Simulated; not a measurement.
# The silver atom (doublet): wave-function methods side by side, def2-TZVP

How much of the correlation energy of the silver atom (doublet) does each wave-function method recover here?

The runs use an electronic-structure code, Gaussian basis; def2-TZVP, correlated electrons: outside noble gas.

Plan: UHF; CCSD(T) on ROHF; CCSD(T) on UHF; CISD; CCSDT(Q) on ROHF; CCSDT(Q) on UHF; CASSCF and MRCISD+Q, 11 electrons in 6 orbitals; CASSCF and MRCISD+Q(relaxed), 11 electrons in 6 orbitals; CASSCF and NEVPT4(SD), 11 electrons in 6 orbitals; CASSCF and NEVPT2, 11 electrons in 6 orbitals.

## Step 1: The atom

A free atom, in its lowest state of this spin that the program finds. No spin-orbit coupling is included. Elements past krypton take def2 core potentials. Outer-core shells of the metal stay frozen.

1 atom, charge 0, spin multiplicity 2.

In the tables R marks a restricted open-shell determinant and U an unrestricted one; 'valence' is the active space of 11 electrons in 6 orbitals; correlation energies count from the lowest restricted Hartree-Fock solution.

## Step 2: UHF

Input file in.yaml:

```yaml
crystal:
  periodic: [false, false, false]
  atoms:
    - {symbol: Ag, position_ang: [0.000000, 0.000000, 0.000000]}
basis:
  gaussian: {orbitals: def2-TZVP}
magnetization: {spin_polarized: true, initial_magnetization: 1}
hamiltonian: {xc: hf}
output: {orbitals: {seedname: orbitals}}
```

The run is started by

```sh
> dft run in.yaml --threads 1 --pin off --events-out ev --progress --plain --max-ram 2393MiB
```

The program printed:

```text
Functional definition: HF
  name "HF"
  cite "Fock, Z. Phys. 61, 126 (1930) doi:10.1007/BF01340294"
  parent pbe
  exchange = exact_x
  correlation = 0
266 factors; integrals over basis functions are off by at most 2.7e-4 eV
mean field evaluation 1: about -3974.6180 eV, gradient 2.2e1 eV
mean field evaluation 2: about -3974.6181 eV, gradient 2.2e1 eV
mean field evaluation 4: about -3976.0328 eV, gradient 9.4e-1 eV
mean field evaluation 8: about -3976.0450 eV, gradient 7.3e-4 eV
mean field -3976.04499013 eV, -146.1169583273 hartree, gradient 1.2e-5 eV, S^2 0.751749; 0 other end points of the search recorded, 0 dependent functions left out
reference -3976.04499013 eV, -146.1169583273 hartree; 10, 9 occupied and 30, 31 virtual orbitals, 266 factors
Total energy: -3976.04499013 eV, -146.1169583273 hartree
```

Run time: 0.3 s. Hardware: 1 thread of Arm Neoverse V2, shared host.

From the report: ⟨S²⟩ of the determinant 0.752 (pure doublet: 0.75).

## Step 3: CCSD(T) on ROHF

Input file in.yaml:

```yaml
crystal:
  periodic: [false, false, false]
  atoms:
    - {symbol: Ag, position_ang: [0.000000, 0.000000, 0.000000]}
basis:
  gaussian: {orbitals: def2-TZVP}
magnetization: {spin_polarized: false, initial_magnetization: 1}
correlation: {method: ccsd_t, electrons: outside_noble_gas}
```

The command is unchanged.

The program printed (excerpt; [...] marks lines left out):

```text
Functional definition: HF
  name "HF"
  cite "Fock, Z. Phys. 61, 126 (1930) doi:10.1007/BF01340294"
  parent pbe
[...]
266 factors; integrals over basis functions are off by at most 2.7e-4 eV
[...]
mean field -3976.02940784 eV, -146.1163856886 hartree, gradient 5.3e-6 eV, S^2 0.750000; 1 other end points of the search recorded, 0 dependent functions left out
[...]
determinant -3976.02940784 eV, -146.1163856886 hartree, with singles and doubles -3983.42260794 eV, -146.3880807811 hartree
determinant -3972.87903146 eV, -146.0006114919 hartree, with singles and doubles -3979.91528990 eV, -146.2591892204 hartree
4 core orbitals not correlated: weight in the atoms' cores, before any rotation towards them, 1.000 or more for the frozen orbitals, at most 0.000 for the correlated occupied ones
reference -3976.02940784 eV, -146.1163856886 hartree; 6, 5 occupied and 30, 31 virtual orbitals, 266 factors
second order -7.74713550 eV of doubles, -0.00716875 eV of singles
cycle   1  -7.38847531 eV  change   -1.8e-1 eV  update   2.7e-2
[...]
cycle   9  -7.41247449 eV  change    4.7e-6 eV  update   5.0e-6
perturbative correction -0.13337172 eV, -0.0049013202 hartree
Total energy: -3983.57525405 eV, -146.3936904220 hartree
```

Run time: 1.2 s. Hardware: 1 thread of Arm Neoverse V2, shared host.

From the report: correlation -7.5458 eV; T1 0.014; largest double amplitude 0.02.

## Step 4: CCSD(T) on UHF

Input file in.yaml:

```yaml
crystal:
  periodic: [false, false, false]
  atoms:
    - {symbol: Ag, position_ang: [0.000000, 0.000000, 0.000000]}
basis:
  gaussian: {orbitals: def2-TZVP}
magnetization: {spin_polarized: true, initial_magnetization: 1}
correlation: {method: ccsd_t, electrons: outside_noble_gas}
```

Launched as before.

The program printed (excerpt; [...] marks lines left out):

```text
Functional definition: HF
  name "HF"
  cite "Fock, Z. Phys. 61, 126 (1930) doi:10.1007/BF01340294"
  parent pbe
[...]
266 factors; integrals over basis functions are off by at most 2.7e-4 eV
[...]
mean field -3976.04499013 eV, -146.1169583273 hartree, gradient 3.7e-6 eV, S^2 0.751749; 4 other end points of the search recorded, 0 dependent functions left out
determinant -3976.04499013 eV, -146.1169583273 hartree, with singles and doubles -3983.44445325 eV, -146.3888835815 hartree
determinant -3972.89300147 eV, -146.0011248805 hartree, with singles and doubles -3979.93774125 eV, -146.2600142922 hartree
determinant -3972.27684554 eV, -145.9784815678 hartree, with singles and doubles -3979.61651166 eV, -146.2482093227 hartree
4 core orbitals not correlated: weight in the atoms' cores, before any rotation towards them, 1.000 or more for the frozen orbitals, at most 0.000 for the correlated occupied ones
reference -3976.04499013 eV, -146.1169583273 hartree; 6, 5 occupied and 30, 31 virtual orbitals, 266 factors
second order -7.74329813 eV of doubles, -0.00000000 eV of singles
cycle   1  -7.39949098 eV  change   -2.8e-5 eV  update   4.9e-5
[...]
cycle   3  -7.39949731 eV  change    2.6e-6 eV  update   4.3e-6
perturbative correction -0.13352428 eV, -0.0049069266 hartree
Total energy: -3983.57801172 eV, -146.3937917644 hartree
```

It took 1.3 s on 1 thread of Arm Neoverse V2, shared host.

From the report: ⟨S²⟩ of the determinant 0.752 (pure doublet: 0.75); correlation -7.5330 eV; T1 0.013; largest double amplitude 0.02.

## Step 5: CISD

Input file in.yaml:

```yaml
crystal:
  periodic: [false, false, false]
  atoms:
    - {symbol: Ag, position_ang: [0.000000, 0.000000, 0.000000]}
basis:
  gaussian: {orbitals: def2-TZVP}
magnetization: {spin_polarized: false, initial_magnetization: 1}
correlation: {active_space: {ras: {orbitals: [5, 1, 30], electrons: 11, max_holes: 2, max_particles: 2}, fixed_orbitals: true}}
```

The command is unchanged.

The program printed:

```text
Functional definition: HF
  name "HF"
  cite "Fock, Z. Phys. 61, 126 (1930) doi:10.1007/BF01340294"
  parent pbe
  exchange = exact_x
  correlation = 0
266 factors; integrals over basis functions are off by at most 2.7e-4 eV
mean field evaluation 1: about -3974.6974 eV, gradient 3.1e1 eV
mean field evaluation 2: about -3974.6974 eV, gradient 3.1e1 eV
mean field evaluation 4: about -3976.0285 eV, gradient 6.8e-1 eV
mean field evaluation 8: about -3976.0294 eV, gradient 1.2e-5 eV
mean field -3976.02940784 eV, -146.1163856886 hartree, gradient 5.3e-6 eV, S^2 0.750000; 0 other end points of the search recorded, 0 dependent functions left out
reference -3976.02940784 eV, -146.1163856886 hartree; 10, 9 occupied and 30, 31 virtual orbitals, 266 factors
state -3983.10197119 eV, -146.3762975976 hartree
Total energy: -3983.10197119 eV, -146.3762975976 hartree
```

Wall time 1.6 s (1 thread of Arm Neoverse V2, shared host).

From the report: 7,336 determinants.

## Step 6: CCSDT(Q) on ROHF

Input file in.yaml:

```yaml
crystal:
  periodic: [false, false, false]
  atoms:
    - {symbol: Ag, position_ang: [0.000000, 0.000000, 0.000000]}
basis:
  gaussian: {orbitals: def2-TZVP}
magnetization: {spin_polarized: false, initial_magnetization: 1}
correlation: {method: ccsdt_q, electrons: outside_noble_gas}
```

The command is unchanged.

The program printed (excerpt; [...] marks lines left out):

```text
Functional definition: HF
  name "HF"
  cite "Fock, Z. Phys. 61, 126 (1930) doi:10.1007/BF01340294"
  parent pbe
[...]
374 factors; integrals over basis functions are off by at most 1.6e-8 eV
[...]
mean field -3976.02940814 eV, -146.1163856995 hartree, gradient 5.3e-6 eV, S^2 0.750000; 1 other end points of the search recorded, 0 dependent functions left out
[...]
determinant -3976.02940814 eV, -146.1163856995 hartree, with singles and doubles -3983.42260984 eV, -146.3880808508 hartree
determinant -3972.87903313 eV, -146.0006115534 hartree, with singles and doubles -3979.91529452 eV, -146.2591893902 hartree
4 core orbitals not correlated: weight in the atoms' cores, before any rotation towards them, 1.000 or more for the frozen orbitals, at most 0.000 for the correlated occupied ones
reference -3976.02940814 eV, -146.1163856995 hartree; 6, 5 occupied and 30, 31 virtual orbitals, 374 factors
second order -7.74713857 eV of doubles, -0.00716876 eV of singles
cycle   1  -7.29562997 eV  change    4.6e-1 eV  update   5.9e-2
[...]
cycle  13  -7.54208414 eV  change   -6.7e-7 eV  update   2.0e-7
perturbative correction -0.00819257 eV, -0.0003010713 hartree
Total energy: -3983.57968484 eV, -146.3938532507 hartree
```

Run time: 15 s. Hardware: 1 thread of Arm Neoverse V2, shared host; peak memory 0.29 GiB.

From the report: correlation -7.5503 eV; T1 0.013; largest double amplitude 0.02.

## Step 7: CCSDT(Q) on UHF

Input file in.yaml:

```yaml
crystal:
  periodic: [false, false, false]
  atoms:
    - {symbol: Ag, position_ang: [0.000000, 0.000000, 0.000000]}
basis:
  gaussian: {orbitals: def2-TZVP}
magnetization: {spin_polarized: true, initial_magnetization: 1}
correlation: {method: ccsdt_q, electrons: outside_noble_gas}
```

Launched as before.

The program printed (excerpt; [...] marks lines left out):

```text
Functional definition: HF
  name "HF"
  cite "Fock, Z. Phys. 61, 126 (1930) doi:10.1007/BF01340294"
  parent pbe
[...]
374 factors; integrals over basis functions are off by at most 1.6e-8 eV
[...]
mean field -3976.04499046 eV, -146.1169583395 hartree, gradient 3.7e-6 eV, S^2 0.751749; 4 other end points of the search recorded, 0 dependent functions left out
determinant -3976.04499046 eV, -146.1169583395 hartree, with singles and doubles -3983.44445378 eV, -146.3888836009 hartree
determinant -3972.89300318 eV, -146.0011249433 hartree, with singles and doubles -3979.93774443 eV, -146.2600144091 hartree
determinant -3972.27684559 eV, -145.9784815693 hartree, with singles and doubles -3979.61651235 eV, -146.2482093480 hartree
4 core orbitals not correlated: weight in the atoms' cores, before any rotation towards them, 1.000 or more for the frozen orbitals, at most 0.000 for the correlated occupied ones
reference -3976.04499046 eV, -146.1169583395 hartree; 6, 5 occupied and 30, 31 virtual orbitals, 374 factors
second order -7.74330117 eV of doubles, -0.00000000 eV of singles
cycle   1  -7.28289596 eV  change    4.6e-1 eV  update   5.8e-2
[...]
cycle  13  -7.52923660 eV  change   -7.3e-7 eV  update   2.1e-7
perturbative correction -0.00847367 eV, -0.0003114016 hartree
Total energy: -3983.58270073 eV, -146.3939640825 hartree
```

Run time: 13 s. Hardware: 1 thread of Arm Neoverse V2, shared host; peak memory 0.25 GiB.

From the report: ⟨S²⟩ of the determinant 0.752 (pure doublet: 0.75); correlation -7.5377 eV; T1 0.012; largest double amplitude 0.02.

## Step 8: CASSCF and MRCISD+Q, 11 electrons in 6 orbitals

Input file in.yaml:

```yaml
crystal:
  periodic: [false, false, false]
  atoms:
    - {symbol: Ag, position_ang: [0.000000, 0.000000, 0.000000]}
basis:
  gaussian: {orbitals: def2-TZVP}
magnetization: {spin_polarized: false, initial_magnetization: 1}
correlation: {method: fic_mrcisd_q, electrons: outside_noble_gas, active_space: {window: {electrons: 11, orbitals: 6}, shells: [{species: Ag, l: s, shell: 5}, {species: Ag, l: d, shell: 4}]}}
```

Same command.

The program printed (excerpt; [...] marks lines left out):

```text
Functional definition: HF
  name "HF"
  cite "Fock, Z. Phys. 61, 126 (1930) doi:10.1007/BF01340294"
  parent pbe
[...]
374 factors; integrals over basis functions are off by at most 1.6e-8 eV
[...]
mean field -3976.02940814 eV, -146.1163856995 hartree, gradient 5.3e-6 eV, S^2 0.750000; 0 other end points of the search recorded, 0 dependent functions left out
reference -3976.02940814 eV, -146.1163856995 hartree; 10, 9 occupied and 30, 31 virtual orbitals, 374 factors
state -3976.02940814 eV, -146.1163856995 hartree
contracted CI cycle   1: correlation 0.00000000 eV, 0.0000000000 hartree, residual 3.48e1 eV
contracted CI cycle   2: correlation -6.99508830 eV, -0.2570647535 hartree, residual 2.34e0 eV
contracted CI cycle   3: correlation -7.06457303 eV, -0.2596182703 hartree, residual 6.00e-1 eV
contracted CI cycle   4: correlation -7.06869306 eV, -0.2597696787 hartree, residual 1.50e-1 eV
contracted CI cycle   5: correlation -7.06896718 eV, -0.2597797525 hartree, residual 3.03e-2 eV
contracted CI cycle   6: correlation -7.06897938 eV, -0.2597802005 hartree, residual 7.50e-3 eV
contracted CI cycle   7: correlation -7.06897995 eV, -0.2597802215 hartree, residual 1.59e-3 eV
contracted CI cycle   8: correlation -7.06897997 eV, -0.2597802225 hartree, residual 3.88e-4 eV
state -3976.02940814 eV, -146.1163856995 hartree; corrected -3983.46535145 eV, -146.3896515759 hartree
Total energy: -3983.46535145 eV, -146.3896515759 hartree
Checks for a lower state left out: starts, orbital_swaps
```

Wall time 0.6 s (1 thread of Arm Neoverse V2, shared host).

From the report: 3 determinants; active occupations 2.00, 2.00, 2.00, 2.00, 2.00, 1.00.

## Step 9: CASSCF and MRCISD+Q(relaxed), 11 electrons in 6 orbitals

Input file in.yaml:

```yaml
crystal:
  periodic: [false, false, false]
  atoms:
    - {symbol: Ag, position_ang: [0.000000, 0.000000, 0.000000]}
basis:
  gaussian: {orbitals: def2-TZVP}
magnetization: {spin_polarized: false, initial_magnetization: 1}
correlation: {method: fic_mrcisd_q_relaxed, electrons: outside_noble_gas, active_space: {window: {electrons: 11, orbitals: 6}, shells: [{species: Ag, l: s, shell: 5}, {species: Ag, l: d, shell: 4}]}}
```

The command is unchanged.

The program printed (excerpt; [...] marks lines left out):

```text
Functional definition: HF
  name "HF"
  cite "Fock, Z. Phys. 61, 126 (1930) doi:10.1007/BF01340294"
  parent pbe
[...]
374 factors; integrals over basis functions are off by at most 1.6e-8 eV
[...]
mean field -3976.02940814 eV, -146.1163856995 hartree, gradient 5.3e-6 eV, S^2 0.750000; 0 other end points of the search recorded, 0 dependent functions left out
reference -3976.02940814 eV, -146.1163856995 hartree; 10, 9 occupied and 30, 31 virtual orbitals, 374 factors
state -3976.02940814 eV, -146.1163856995 hartree
contracted CI cycle   1: correlation 0.00000000 eV, 0.0000000000 hartree, residual 3.48e1 eV
contracted CI cycle   2: correlation -6.99508830 eV, -0.2570647535 hartree, residual 2.34e0 eV
contracted CI cycle   3: correlation -7.06457303 eV, -0.2596182703 hartree, residual 6.00e-1 eV
contracted CI cycle   4: correlation -7.06869306 eV, -0.2597696787 hartree, residual 1.50e-1 eV
contracted CI cycle   5: correlation -7.06896718 eV, -0.2597797525 hartree, residual 3.03e-2 eV
contracted CI cycle   6: correlation -7.06897938 eV, -0.2597802005 hartree, residual 7.50e-3 eV
contracted CI cycle   7: correlation -7.06897995 eV, -0.2597802215 hartree, residual 1.59e-3 eV
contracted CI cycle   8: correlation -7.06897997 eV, -0.2597802225 hartree, residual 3.88e-4 eV
state -3976.02940814 eV, -146.1163856995 hartree; corrected -3983.46535145 eV, -146.3896515759 hartree
Total energy: -3983.46535145 eV, -146.3896515759 hartree
Checks for a lower state left out: starts, orbital_swaps
```

It took 0.66 s on 1 thread of Arm Neoverse V2, shared host.

From the report: 3 determinants; active occupations 2.00, 2.00, 2.00, 2.00, 2.00, 1.00.

## Step 10: CASSCF and NEVPT4(SD), 11 electrons in 6 orbitals

Input file in.yaml:

```yaml
crystal:
  periodic: [false, false, false]
  atoms:
    - {symbol: Ag, position_ang: [0.000000, 0.000000, 0.000000]}
basis:
  gaussian: {orbitals: def2-TZVP}
magnetization: {spin_polarized: false, initial_magnetization: 1}
correlation: {method: fic_nevpt4_sd, electrons: outside_noble_gas, active_space: {window: {electrons: 11, orbitals: 6}, shells: [{species: Ag, l: s, shell: 5}, {species: Ag, l: d, shell: 4}]}}
```

Same command.

The program printed:

```text
Functional definition: HF
  name "HF"
  cite "Fock, Z. Phys. 61, 126 (1930) doi:10.1007/BF01340294"
  parent pbe
  exchange = exact_x
  correlation = 0
374 factors; integrals over basis functions are off by at most 1.6e-8 eV
mean field evaluation 1: about -3974.6974 eV, gradient 3.1e1 eV
mean field evaluation 2: about -3974.6974 eV, gradient 3.1e1 eV
mean field evaluation 4: about -3976.0285 eV, gradient 6.8e-1 eV
mean field evaluation 8: about -3976.0294 eV, gradient 1.2e-5 eV
mean field -3976.02940814 eV, -146.1163856995 hartree, gradient 5.3e-6 eV, S^2 0.750000; 0 other end points of the search recorded, 0 dependent functions left out
reference -3976.02940814 eV, -146.1163856995 hartree; 10, 9 occupied and 30, 31 virtual orbitals, 374 factors
state -3976.02940814 eV, -146.1163856995 hartree
state -3976.02940814 eV, -146.1163856995 hartree; corrected -3983.43645539 eV, -146.3885896654 hartree
Total energy: -3983.43645539 eV, -146.3885896654 hartree
Checks for a lower state left out: starts, orbital_swaps
```

Run time: 0.51 s. Hardware: 1 thread of Arm Neoverse V2, shared host.

From the report: 3 determinants; active occupations 2.00, 2.00, 2.00, 2.00, 2.00, 1.00.

## Step 11: CASSCF and NEVPT2, 11 electrons in 6 orbitals

Input file in.yaml:

```yaml
crystal:
  periodic: [false, false, false]
  atoms:
    - {symbol: Ag, position_ang: [0.000000, 0.000000, 0.000000]}
basis:
  gaussian: {orbitals: def2-TZVP}
magnetization: {spin_polarized: false, initial_magnetization: 1}
correlation: {method: sc_nevpt2, electrons: outside_noble_gas, active_space: {window: {electrons: 11, orbitals: 6}, shells: [{species: Ag, l: s, shell: 5}, {species: Ag, l: d, shell: 4}]}}
```

Launched as before.

The program printed:

```text
Functional definition: HF
  name "HF"
  cite "Fock, Z. Phys. 61, 126 (1930) doi:10.1007/BF01340294"
  parent pbe
  exchange = exact_x
  correlation = 0
374 factors; integrals over basis functions are off by at most 1.6e-8 eV
mean field evaluation 1: about -3974.6974 eV, gradient 3.1e1 eV
mean field evaluation 2: about -3974.6974 eV, gradient 3.1e1 eV
mean field evaluation 4: about -3976.0285 eV, gradient 6.8e-1 eV
mean field evaluation 8: about -3976.0294 eV, gradient 1.2e-5 eV
mean field -3976.02940814 eV, -146.1163856995 hartree, gradient 5.3e-6 eV, S^2 0.750000; 0 other end points of the search recorded, 0 dependent functions left out
reference -3976.02940814 eV, -146.1163856995 hartree; 10, 9 occupied and 30, 31 virtual orbitals, 374 factors
state -3976.02940814 eV, -146.1163856995 hartree
state -3976.02940814 eV, -146.1163856995 hartree; corrected -3982.91365229 eV, -146.3693770059 hartree
Total energy: -3982.91365229 eV, -146.3693770059 hartree
Checks for a lower state left out: starts, orbital_swaps
```

Wall time 0.24 s (1 thread of Arm Neoverse V2, shared host).

From the report: 3 determinants; active occupations 2.00, 2.00, 2.00, 2.00, 2.00, 1.00.

## Step 12: Natural occupations

Natural occupations of the CASSCF valence state about the gap (report; correlated orbitals 1 to 6): 2.000, 2.000, 2.000, 2.000, 2.000, 1.000. The count of effectively unpaired electrons, Σ n²(2 − n)², is 1.00; a single determinant of this spin has 1.

## Step 13: All levels against the top one

The yardstick is UCCSDT(Q), where the cluster series has nearly closed. Rows without a time come out of other runs: HF, MP2 and CCSD of CCSD(T), CCSDT of CCSDT(Q), CASSCF and MRCISD of the multireference runs.

Differences are taken before rounding.

```tsv
method	energy from the lowest RHF (meV)	from UCCSDT(Q) (meV)	time
RHF	0.0	+7553.3	
UHF	-15.6	+7537.7	
RMP2	-7754.3	-201.0	
UMP2	-7758.9	-205.6	
CISD	-7072.6	+480.7	1.6 s
RCCSD	-7412.5	+140.8	
UCCSD	-7415.1	+138.2	
RCCSD(T)	-7545.8	+7.4	1.2 s
UCCSD(T)	-7548.6	+4.7	1.3 s
RCCSDT	-7542.1	+11.2	
UCCSDT	-7544.8	+8.5	
RCCSDT(Q)	-7550.3	+3.0	15 s
UCCSDT(Q)	-7553.3	0	13 s
CASSCF valence	0.0	+7553.3	
NEVPT2 valence	-6884.2	+669.0	0.24 s
NEVPT4(SD) valence	-7407.0	+146.2	0.51 s
MRCISD valence	-7069.0	+484.3	
MRCISD+Q valence	-7435.9	+117.3	0.6 s
MRCISD+Q(relaxed) valence	-7435.9	+117.3	0.66 s
```

Levels quicker than the yardstick that no quicker level beats, quickest first: NEVPT2 valence (0.24 s, +669.0 meV); NEVPT4(SD) valence (0.51 s, +146.2 meV); MRCISD+Q valence (0.6 s, +117.3 meV); RCCSD(T) (1.2 s, +7.4 meV); UCCSD(T) (1.3 s, +4.7 meV).

## Step 14: Outcome

| quantity | value |
| --- | --- |
| correlation energy, UCCSDT(Q) | -7.5533 eV |
| RMP2 from UCCSDT(Q) | -201.0 meV |
| UMP2 from UCCSDT(Q) | -205.6 meV |
| RCCSD from UCCSDT(Q) | +140.8 meV |
| RCCSD(T) from UCCSDT(Q) | +7.4 meV |
| UCCSD(T) from UCCSDT(Q) | +4.7 meV |
| RCCSDT(Q) from UCCSDT(Q) | +3.0 meV |
| NEVPT2 valence from UCCSDT(Q) | +669.0 meV |
| NEVPT4(SD) valence from UCCSDT(Q) | +146.2 meV |
| MRCISD+Q valence from UCCSDT(Q) | +117.3 meV |
| levels within 1 kcal/mol (43 meV) | RCCSD(T), UCCSD(T), RCCSDT, UCCSDT, RCCSDT(Q) |
| T1 diagnostic | 0.014 |
| effectively unpaired electrons | 1.00 |

RCCSD(T) lands +7.4 meV from the yardstick (0.1 % of the correlation energy). One determinant dominates. Of the multireference levels listed MRCISD+Q valence comes nearest (+117.3 meV). These misses are within one basis and frozen core, not against nature; frozen cores of the runs differ by up to some meV.

For cost: UCCSD(T) gets within 4.7 meV in 1.3 s, where UCCSDT(Q) took 13 s; the quickest level, NEVPT2 valence, takes 0.24 s and misses by 669.0 meV.
